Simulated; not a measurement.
# A point defect in BN: Cu interstitial, part 3 of 4

Aim: make a Cu interstitial in a supercell of 64 atoms of BN, relax it, in the charges +1, 0, and find its formation energy, moment and surroundings.

DFT PBE+D3(BJ), scalar-relativistic, plane waves, PAW.

### 9 The log goes on: Cu interstitial, charge +1, atoms relaxed at the host's cell

The log, continued, shortened:

```text
[...]
relax step   2: F+E_penalty+E_count = -23995.13758392 eV  Δ(F+E_penalty+E_count) = -3.108e-1 eV  max|allowed force component| = 9.198e-1 eV/Å  Δτ_max = 0.1243 Å  (8 SCF iters, dr2 threshold 1.00e-4 eV, accepted)
[...]
relax step   7: F+E_penalty+E_count = -23995.34885005 eV  Δ(F+E_penalty+E_count) = -3.116e-3 eV  max|allowed force component| = 2.114e-2 eV/Å  Δτ_max = 0.0222 Å  (7 SCF iters, dr2 threshold 1.12e-6 eV, accepted)
[...]
--- Forces (eV/Å), atoms counted from 1 ---
  atom   1  B     -0.00604853     0.00837655    -0.00646958
  atom   2  B      0.01040168    -0.00822984    -0.01437488
  atom   3  B      0.00816157    -0.00962314    -0.01960328
  atom   4  B      0.01191264    -0.00556086     0.00691885
  atom   5  B     -0.01451788    -0.00383670    -0.01428126
  atom   6  B      0.00084290    -0.01385238    -0.01489784
  atom   7  B      0.00496029     0.01366920     0.01303286
  atom   8  B     -0.00654214    -0.00035714     0.01190063
[...]
```

### 10 The output, continued: Cu interstitial, charge +1, atoms relaxed at the host's cell

The log, continued:

```text
  atom  35  N      0.01714272     0.00093660     0.00499996
  atom  36  N      0.00026632    -0.01298718     0.01635247
  atom  37  N     -0.00099133     0.00588673     0.00216294
  atom  38  N     -0.00486068    -0.00396588     0.00758843
  atom  39  N      0.00132464     0.00476090    -0.00464975
  atom  40  N     -0.00566382    -0.00870291    -0.01197400
  atom  41  N      0.00001772     0.00150652    -0.00190595
  atom  42  N      0.00897034     0.00581675     0.00362700
  atom  43  N      0.00565098     0.00172106     0.00172031
  atom  44  N      0.00235602     0.00286842    -0.00253933
  atom  45  N     -0.00475295    -0.00410534     0.00270487
  atom  46  N      0.00282106    -0.00747334     0.00356769
  atom  47  N     -0.01198316    -0.01070004    -0.00234668
  atom  48  N     -0.00751155    -0.00064211    -0.00607643
  atom  49  N     -0.01689050     0.00202437     0.00589498
  atom  50  N      0.01084099     0.00726546     0.00786608
  atom  51  N     -0.01419109     0.00064630    -0.00889892
  atom  52  N     -0.00679067    -0.00248638     0.00787508
  atom  53  N      0.00701564     0.00132882     0.00600600
  atom  54  N      0.00561931     0.01322437    -0.00123647
  atom  55  N      0.00151006    -0.01575297     0.01038413
  atom  56  N      0.01097102    -0.00067134    -0.00013496
  atom  57  N      0.00183209    -0.00468511    -0.00196060
  atom  58  N     -0.00792711     0.00041042     0.02241811
  atom  59  N     -0.00322290     0.00996994     0.00762142
  atom  60  N      0.00302097    -0.00411475    -0.00378250
  atom  61  N     -0.00308845    -0.00862094     0.01293095
  atom  62  N     -0.00119609    -0.00570549    -0.00533695
  atom  63  N      0.00061580    -0.00958042    -0.00391207
  atom  64  N     -0.00497122    -0.00803603    -0.00457426
  atom  65  Cu     0.01675622     0.01165725     0.00444472
  max |Σ_I F_I| component: 1.03e-5 eV/Å
--- Charged-cell corrections in eV (Makov–Payne, q = +1.000 e, ε = [6.600, 6.600, 3.090]) ---
  F (periodic)     = -23995.491714  (uncorrected; the corrections below are reported, never added to it)
  E_corr1          = +0.486235  (monopole, q²α_M/2ε̄L, of the cell on which ε is isotropic)
  F Makov-Payne    = -23995.005479  (F + E_corr1; no measured alignment; for a localised charge, not one spread in a band: unchecked)
  no potential alignment in this run, which stands beside a crystal: run the host's input off dft write-host-input, and read the two finished runs by dft place-levels (neither reads a slab, a wire or a sheet, whose cell leaves a vacuum)
--- Band table (eV) ---
[... 2 lines left out ...]
--- Relaxed structure (21 steps of the walk, 18 accepted, 0 SCFs on fresh bases) ---
  F+E_penalty+E_count = -23995.49171413 eV   max|allowed force component| = 2.242e-2 eV/Å
  atoms:
    - { symbol: B, position: [0.9616737192237612, 0.4643922280442423, 0.5884797180305747] }
    - { symbol: B, position: [0.28734058422621095, 0.7845428817482764, 0.41494777081466744] }
    - { symbol: B, position: [0.2873521336906639, 0.5360356037143459, 0.663495434501883] }
    - { symbol: B, position: [0.539843080534999, 0.5381527771868803, 0.4170783712111408] }
    - { symbol: B, position: [0.7115998553564034, 0.7129620336230854, 0.5869483991060142] }
    - { symbol: B, position: [1.0338347026315253, 1.0321372339780772, 0.41259856017361585] }
    - { symbol: B, position: [0.21391927177416548, 0.21526584883828176, 0.5903938437188478] }
    - { symbol: B, position: [0.7130656248910279, 0.46422999928703945, 0.8368620256589022] }
    - { symbol: B, position: [1.0372978083675217, 0.7856618806854145, 0.6645755194929892] }
    - { symbol: B, position: [0.2108090774887365, 0.9618327449699753, 0.8358115483702077] }
    - { symbol: B, position: [1.033586449969576, 0.533449176662516, 0.9107826396086605] }
    - { symbol: B, position: [0.21362920621945708, 0.716102983984698, 1.088946224867016] }
    - { symbol: B, position: [0.2141031531727226, 0.47192355598137775, 0.34593591921493283] }
    - { symbol: B, position: [0.4630068803823779, 0.9629858002199716, 0.5884205500930448] }
    - { symbol: B, position: [0.7865359255370306, 0.28598301754303823, 0.41525418886432475] }
    - { symbol: B, position: [0.46291043374591384, 0.714369275636787, 0.8368283544206939] }
    - { symbol: B, position: [0.7874986800938742, 1.0357426305539477, 0.6646857984436981] }
    - { symbol: B, position: [0.9606056887727538, 0.21222741754426544, 0.8359142840634477] }
    - { symbol: B, position: [0.4706665855391628, 0.4720353876402326, 1.0894493458208596] }
    - { symbol: B, position: [0.7873492455102062, 0.7856416825696662, 0.9144579034489887] }
    - { symbol: B, position: [0.9605348605155011, 0.9618576827597513, 1.086164494958515] }
    - { symbol: B, position: [0.2821758252380905, 0.28050813481906123, 0.9027285879462628] }
    - { symbol: B, position: [0.7863770986997978, 0.5361671916491382, 0.16468871288261544] }
    - { symbol: B, position: [0.9615349455085719, 0.7143128408861888, 0.33821868197455796] }
    - { symbol: B, position: [0.2822370846262002, 1.0239312445661402, 0.1594593625721017] }
    - { symbol: B, position: [0.5378432124984541, 0.28573930866894215, 0.6635371094505246] }
    - { symbol: B, position: [0.5352555826161441, 1.0319659561288104, 0.9108235261084785] }
    - { symbol: B, position: [0.7151817481738099, 0.21527701474387917, 1.0892864955345898] }
    - { symbol: B, position: [0.537771014856909, 0.7845533139067555, 0.16453302420388938] }
    - { symbol: B, position: [0.7132965576600483, 0.9630703257926609, 0.3384707476048566] }
    - { symbol: B, position: [1.0258608930190847, 0.2808090576438887, 0.15966812499907118] }
    - { symbol: B, position: [0.47091277641133655, 0.21567494217844532, 0.34617761058034774] }
    - { symbol: N, position: [0.6332230810167541, 0.13305140734828563, 0.2575721837660376] }
    - { symbol: N, position: [0.9493732859789791, 0.4491773001037872, 0.07723469898811347] }
    - { symbol: N, position: [0.9496862473831574, 0.19860880846957307, 0.32833337861066575] }
    - { symbol: N, position: [0.1949362078900501, 0.19322112438024555, 0.07213463247465335] }
    - { symbol: N, position: [0.3870326482263097, 0.3882963895845706, 0.262255400888146] }
    - { symbol: N, position: [0.7048000852280194, 0.7031172035073345, 0.08192070308244237] }
    - { symbol: N, position: [0.877924501244947, 0.879212584809191, 0.2532027538689364] }
    - { symbol: N, position: [0.3822550471515179, 0.1330650725903774, 0.5084746376571935] }
    - { symbol: N, position: [0.7054551347348517, 0.45393409409631247, 0.3328092056235216] }
    - { symbol: N, position: [0.8787187428108207, 0.6301453900119469, 0.504140966819964] }
    - { symbol: N, position: [0.7050465590194378, 0.20326260320900202, 0.5822387589268857] }
    - { symbol: N, position: [0.8779157319145684, 0.37919271250448705, 0.7532038952941333] }
    - { symbol: N, position: [0.8780165981298637, 0.12922947002796814, 1.0032450197981244] }
    - { symbol: N, position: [0.1313300255432182, 0.6339507968205176, 0.25717295467491486] }
    - { symbol: N, position: [0.45085215120629085, 0.9477051465490377, 0.07722373430024199] }
    - { symbol: N, position: [0.13163493756559003, 0.3835097937102809, 0.5083610318227859] }
    - { symbol: N, position: [0.4553108687321819, 0.7035372096477612, 0.332525179131838] }
    - { symbol: N, position: [0.6288663088799332, 0.8800563124325739, 0.5041464541972844] }
    - { symbol: N, position: [0.12793255530868153, 0.12929660272346682, 0.7533650963861193] }
    - { symbol: N, position: [0.45539167619340765, 0.4537259322619678, 0.5825009538438322] }
    - { symbol: N, position: [0.6287394190575724, 0.6300272891812726, 0.7539294691282719] }
    - { symbol: N, position: [0.9538221163914065, 0.9521088073569702, 0.5811156251652312] }
    - { symbol: N, position: [0.45078612319011385, 0.19821853762316022, 0.8264721753906867] }
    - { symbol: N, position: [0.6330040222055274, 0.38339479505370044, 1.0068886210127255] }
    - { symbol: N, position: [0.9536119066912457, 0.7020469253135249, 0.8308198064658199] }
    - { symbol: N, position: [0.1998922827492517, 0.9475754932834834, 0.3279656541566719] }
    - { symbol: N, position: [0.20474130058252843, 0.7031275676648169, 0.5820067828218264] }
    - { symbol: N, position: [0.3777916505940511, 0.8791310882857308, 0.7531098219037472] }
    - { symbol: N, position: [0.19983929532958916, 0.44904333630186405, 0.8264187118035424] }
    - { symbol: N, position: [0.38197108194468915, 0.6341673191214726, 1.0067608263524395] }
    - { symbol: N, position: [0.7038504076617835, 0.952004910925706, 0.8309104014842366] }
    - { symbol: N, position: [0.12775353085651042, 0.8791860340967044, 1.003100911021448] }
    - { symbol: Cu, position: [0.29306276153511707, 0.28968376674713026, 0.16611967449720416] }
--- Löwdin populations: 65 sites ---
  site symbol       q [e]    m [muB]
     0      B      2.5949     0.0000
     1      B      2.6027     0.0000
     2      B      2.6025    -0.0000
     3      B      2.6088    -0.0000
     4      B      2.5943    -0.0000
     5      B      2.6079     0.0000
     6      B      2.6055     0.0000
     7      B      2.5949    -0.0000
     8      B      2.5999    -0.0000
     9      B      2.6006    -0.0000
    10      B      2.6081    -0.0000
    11      B      2.6052    -0.0000
    12      B      2.6664     0.0000
    13      B      2.5949     0.0000
    14      B      2.6025     0.0000
    15      B      2.5949    -0.0000
    16      B      2.5999     0.0000
    17      B      2.6005     0.0000
    18      B      2.6685     0.0000
    19      B      2.5999    -0.0000
    20      B      2.6007    -0.0000
    21      B      2.6783     0.0000
    22      B      2.6025    -0.0000
    23      B      2.5949    -0.0000
    24      B      2.6764    -0.0000
    25      B      2.6026    -0.0000
    26      B      2.6084    -0.0000
    27      B      2.6059    -0.0000
    28      B      2.6027    -0.0000
    29      B      2.5949     0.0000
    30      B      2.6753    -0.0000
    31      B      2.6702    -0.0000
    32      N      5.3220    -0.0000
    33      N      5.3256     0.0000
    34      N      5.3256    -0.0000
    35      N      5.3541     0.0000
    36      N      5.3513     0.0000
    37      N      5.3261     0.0000
    38      N      5.3217     0.0000
    39      N      5.3219    -0.0000
    40      N      5.3261     0.0000
    41      N      5.3215    -0.0000
    42      N      5.3261    -0.0000
    43      N      5.3216     0.0000
    44      N      5.3223     0.0000
    45      N      5.3219     0.0000
    46      N      5.3256     0.0000
    47      N      5.3219    -0.0000
    48      N      5.3261    -0.0000
    49      N      5.3216    -0.0000
    50      N      5.3223    -0.0000
    51      N      5.3261     0.0000
    52      N      5.3216     0.0000
    53      N      5.3262    -0.0000
    54      N      5.3256     0.0000
    55      N      5.3220     0.0000
    56      N      5.3262     0.0000
    57      N      5.3255    -0.0000
    58      N      5.3261     0.0000
    59      N      5.3217     0.0000
    60      N      5.3256     0.0000
    61      N      5.3219     0.0000
    62      N      5.3262     0.0000
    63      N      5.3223     0.0000
    64     Cu     18.1180    -0.0000
  spilling = 0.006548 (of n_electrons = 274.000000)
```

Run time: 73 s. Hardware: 4 threads of Intel Xeon 6975P-C (Granite Rapids), shared host; peak memory 1.1 GiB.

Relaxation path:

```csv
step,energy from step 1 (eV/cell),largest force component (eV/Å)
1,0.0000,2.1032
2,-0.3108,0.9198
3,-0.4690,0.5063
4,-0.4933,0.4194
5,-0.5089,0.1888
6,-0.5189,0.0796
7,-0.5221,0.0211
8,-0.5221,0.0212
9,-0.5240,0.0305
10,-0.5260,0.0717
11,-0.5279,0.0399
12x,-0.5236,0.1421
13,-0.5308,0.0500
14,-0.5328,0.0458
15,-0.5412,0.1578
16x,-0.5360,0.3814
17,-0.5669,0.1022
18,-0.6086,0.1416
19,-0.6428,0.2540
20x,-0.5508,1.0083
21,-0.6649,0.0224
```

Step 1 is the start. Step 8 solves the same geometry again. 3 steps were tried and not accepted (marked x).

The largest move, 0.67 Å, is shared by several atoms, B13 among them.

### 11 Charge +1, second spin start

From the relaxed positions the run starts again with a total moment of 2 μB; the lower of the two states is kept.

File input.yaml:

```yaml
crystal:
  lattice:
    - [-5.0122276282, -2.8938109704, 6.5897675201]
    - [5.0122276282, -2.8938109704, 6.5897675201]
    - [0.0, 5.7876219407, 6.5897675201]
  atoms:
    - { symbol: B, position: [0.9616737192, 0.464392228, 0.588479718] }
    - { symbol: B, position: [0.2873405842, 0.7845428817, 0.4149477708] }
    - { symbol: B, position: [0.2873521337, 0.5360356037, 0.6634954345] }
    - { symbol: B, position: [0.5398430805, 0.5381527772, 0.4170783712] }
    - { symbol: B, position: [0.7115998554, 0.7129620336, 0.5869483991] }
    - { symbol: B, position: [1.0338347026, 1.032137234, 0.4125985602] }
    - { symbol: B, position: [0.2139192718, 0.2152658488, 0.5903938437] }
    - { symbol: B, position: [0.7130656249, 0.4642299993, 0.8368620257] }
    - { symbol: B, position: [1.0372978084, 0.7856618807, 0.6645755195] }
    - { symbol: B, position: [0.2108090775, 0.961832745, 0.8358115484] }
    - { symbol: B, position: [1.03358645, 0.5334491767, 0.9107826396] }
    - { symbol: B, position: [0.2136292062, 0.716102984, 1.0889462249] }
    - { symbol: B, position: [0.2141031532, 0.471923556, 0.3459359192] }
    - { symbol: B, position: [0.4630068804, 0.9629858002, 0.5884205501] }
    - { symbol: B, position: [0.7865359255, 0.2859830175, 0.4152541889] }
    - { symbol: B, position: [0.4629104337, 0.7143692756, 0.8368283544] }
    - { symbol: B, position: [0.7874986801, 1.0357426306, 0.6646857984] }
    - { symbol: B, position: [0.9606056888, 0.2122274175, 0.8359142841] }
    - { symbol: B, position: [0.4706665855, 0.4720353876, 1.0894493458] }
    - { symbol: B, position: [0.7873492455, 0.7856416826, 0.9144579034] }
    - { symbol: B, position: [0.9605348605, 0.9618576828, 1.086164495] }
    - { symbol: B, position: [0.2821758252, 0.2805081348, 0.9027285879] }
    - { symbol: B, position: [0.7863770987, 0.5361671916, 0.1646887129] }
    - { symbol: B, position: [0.9615349455, 0.7143128409, 0.338218682] }
    - { symbol: B, position: [0.2822370846, 1.0239312446, 0.1594593626] }
    - { symbol: B, position: [0.5378432125, 0.2857393087, 0.6635371095] }
    - { symbol: B, position: [0.5352555826, 1.0319659561, 0.9108235261] }
    - { symbol: B, position: [0.7151817482, 0.2152770147, 1.0892864955] }
    - { symbol: B, position: [0.5377710149, 0.7845533139, 0.1645330242] }
    - { symbol: B, position: [0.7132965577, 0.9630703258, 0.3384707476] }
    - { symbol: B, position: [1.025860893, 0.2808090576, 0.159668125] }
    - { symbol: B, position: [0.4709127764, 0.2156749422, 0.3461776106] }
    - { symbol: "N", position: [0.633223081, 0.1330514073, 0.2575721838] }
    - { symbol: "N", position: [0.949373286, 0.4491773001, 0.077234699] }
    - { symbol: "N", position: [0.9496862474, 0.1986088085, 0.3283333786] }
    - { symbol: "N", position: [0.1949362079, 0.1932211244, 0.0721346325] }
    - { symbol: "N", position: [0.3870326482, 0.3882963896, 0.2622554009] }
    - { symbol: "N", position: [0.7048000852, 0.7031172035, 0.0819207031] }
    - { symbol: "N", position: [0.8779245012, 0.8792125848, 0.2532027539] }
    - { symbol: "N", position: [0.3822550472, 0.1330650726, 0.5084746377] }
    - { symbol: "N", position: [0.7054551347, 0.4539340941, 0.3328092056] }
    - { symbol: "N", position: [0.8787187428, 0.63014539, 0.5041409668] }
    - { symbol: "N", position: [0.705046559, 0.2032626032, 0.5822387589] }
    - { symbol: "N", position: [0.8779157319, 0.3791927125, 0.7532038953] }
    - { symbol: "N", position: [0.8780165981, 0.12922947, 1.0032450198] }
    - { symbol: "N", position: [0.1313300255, 0.6339507968, 0.2571729547] }
    - { symbol: "N", position: [0.4508521512, 0.9477051465, 0.0772237343] }
    - { symbol: "N", position: [0.1316349376, 0.3835097937, 0.5083610318] }
    - { symbol: "N", position: [0.4553108687, 0.7035372096, 0.3325251791] }
    - { symbol: "N", position: [0.6288663089, 0.8800563124, 0.5041464542] }
    - { symbol: "N", position: [0.1279325553, 0.1292966027, 0.7533650964] }
    - { symbol: "N", position: [0.4553916762, 0.4537259323, 0.5825009538] }
    - { symbol: "N", position: [0.6287394191, 0.6300272892, 0.7539294691] }
    - { symbol: "N", position: [0.9538221164, 0.9521088074, 0.5811156252] }
    - { symbol: "N", position: [0.4507861232, 0.1982185376, 0.8264721754] }
    - { symbol: "N", position: [0.6330040222, 0.3833947951, 1.006888621] }
    - { symbol: "N", position: [0.9536119067, 0.7020469253, 0.8308198065] }
    - { symbol: "N", position: [0.1998922827, 0.9475754933, 0.3279656542] }
    - { symbol: "N", position: [0.2047413006, 0.7031275677, 0.5820067828] }
    - { symbol: "N", position: [0.3777916506, 0.8791310883, 0.7531098219] }
    - { symbol: "N", position: [0.1998392953, 0.4490433363, 0.8264187118] }
    - { symbol: "N", position: [0.3819710819, 0.6341673191, 1.0067608264] }
    - { symbol: "N", position: [0.7038504077, 0.9520049109, 0.8309104015] }
    - { symbol: "N", position: [0.1277535309, 0.8791860341, 1.003100911] }
    - { symbol: Cu, position: [0.2930627615, 0.2896837667, 0.1661196745], spin: 2.0 }
  host:
    lattice:
      - [1.253056907, 0.7234527426, 3.2948837601]
      - [-1.253056907, 0.7234527426, 3.2948837601]
      - [0.0, -1.4469054852, 3.29488376]
    atoms:
      - { symbol: B, position: [0.9996975441, 0.9996975441, 0.9996975441] }
      - { symbol: "N", position: [0.3327354559, 0.3327354559, 0.3327354559] }
total_charge: 1
basis:
  ecutwfc: 420
  xc_grid: 2
kpoints:
  mp_grid: { grid: [1, 1, 1], shift: [0.0, 0.0, 0.0] }
hamiltonian:
  xc: pbe
  dispersion: d3bj
scf:
  occupations: { method: gaussian, width: 0.01 }
output:
  forces: true
  stress: false
  eigenvalues: true
  populations: true
  charged_corrections:
    defect_position: [0.28125, 0.265625, 0.234375]
    epsilon: [[6.5997, 0.0, 0.0], [0.0, 6.5997, 0.0], [0.0, 0.0, 3.0904]]
magnetization:
  spin_polarized: true
relax:
  adjacent_minimum: "off"
  f_tol: 0.025
  max_steps: 45
```

Run with:

```
> dft run input.yaml --threads 4 --pin off --max-ram 10240MiB --backend cpu --events-out ev --progress --plain --runs-dir out
```

The log of the run, shortened:

```text
Warning: RAYON_NUM_THREADS=4 ignored (pool sized by the plan → 4); use --threads N
[...]
[... 5 set-up lines as earlier in the session ...]
[...]
Crystal: 65 atoms, lattice volume = 573.485 Å³
[...]
spin=Collinear: Resta preconditioning applied to the charge; magnetization (m = ρ↑ − ρ↓) channel mixes plain (no charge-response kernel on spin).
[...]
spin-set hold released at iteration 7 (site moments contracting): the magnetisation degrees of freedom join the quasi-Newton model from the next iteration; the mixer history was flushed
[...]
SCF iter  13: F=-23995.491714 eV  HF=-23995.491714 eV  |F-HF|=7.34e-9  |Δ(HF+E_count)|=   1.94e-7  Δρ=3.46e-6 (↑3.46e-6 ↓3.40e-6)  dr2=2.72e-7  dr2_m=2.38e-9  M=0.000 μB ∫|m|=0.000 μB  ethr=5.70e-9  ⟨swp⟩=5.0  Hψ=1300  notcnv=0
```

### 12 The output, continued: Cu interstitial, charge +1, atoms relaxed at the host's cell, started again with a moment of 2 muB

The log, continued, shortened:

```text
WARN: the starting moments were not kept: the SCF closed with an absolute magnetisation of 7.4e-5 μB, where they sum to 2 μB in size (1 site). That is at most 0.1 of that sum. Measured as dr2_m measures the in/out step, that magnetisation stands 3.0e-10 eV from none, at or under the [...]
relax step   1: F+E_penalty+E_count = -23995.49171400 eV  Δ(F+E_penalty+E_count) = +0.000e0 eV  max|allowed force component| = 2.240e-2 eV/Å  Δτ_max = 0.0000 Å  (13 SCF iters, dr2 threshold 1.56e-5 eV, accepted)
[...]
  atom   8  B     -0.00653969    -0.00035037     0.01190321
[...]
--- Charged-cell corrections in eV (Makov–Payne, q = +1.000 e, ε = [6.600, 6.600, 3.090]) ---
  F (periodic)     = -23995.491714  (uncorrected; the corrections below are reported, never added to it)
[...]
  F Makov-Payne    = -23995.005479  (F + E_corr1; no measured alignment; for a localised charge, not one spread in a band: unchecked)
  no potential alignment in this run, which stands beside a crystal: run the host's input off dft write-host-input, and read the two finished runs by dft place-levels (neither reads a slab, a wire or a sheet, whose cell leaves a vacuum)
--- Band table (eV) ---
```

(Continued in part 4 of 4.)
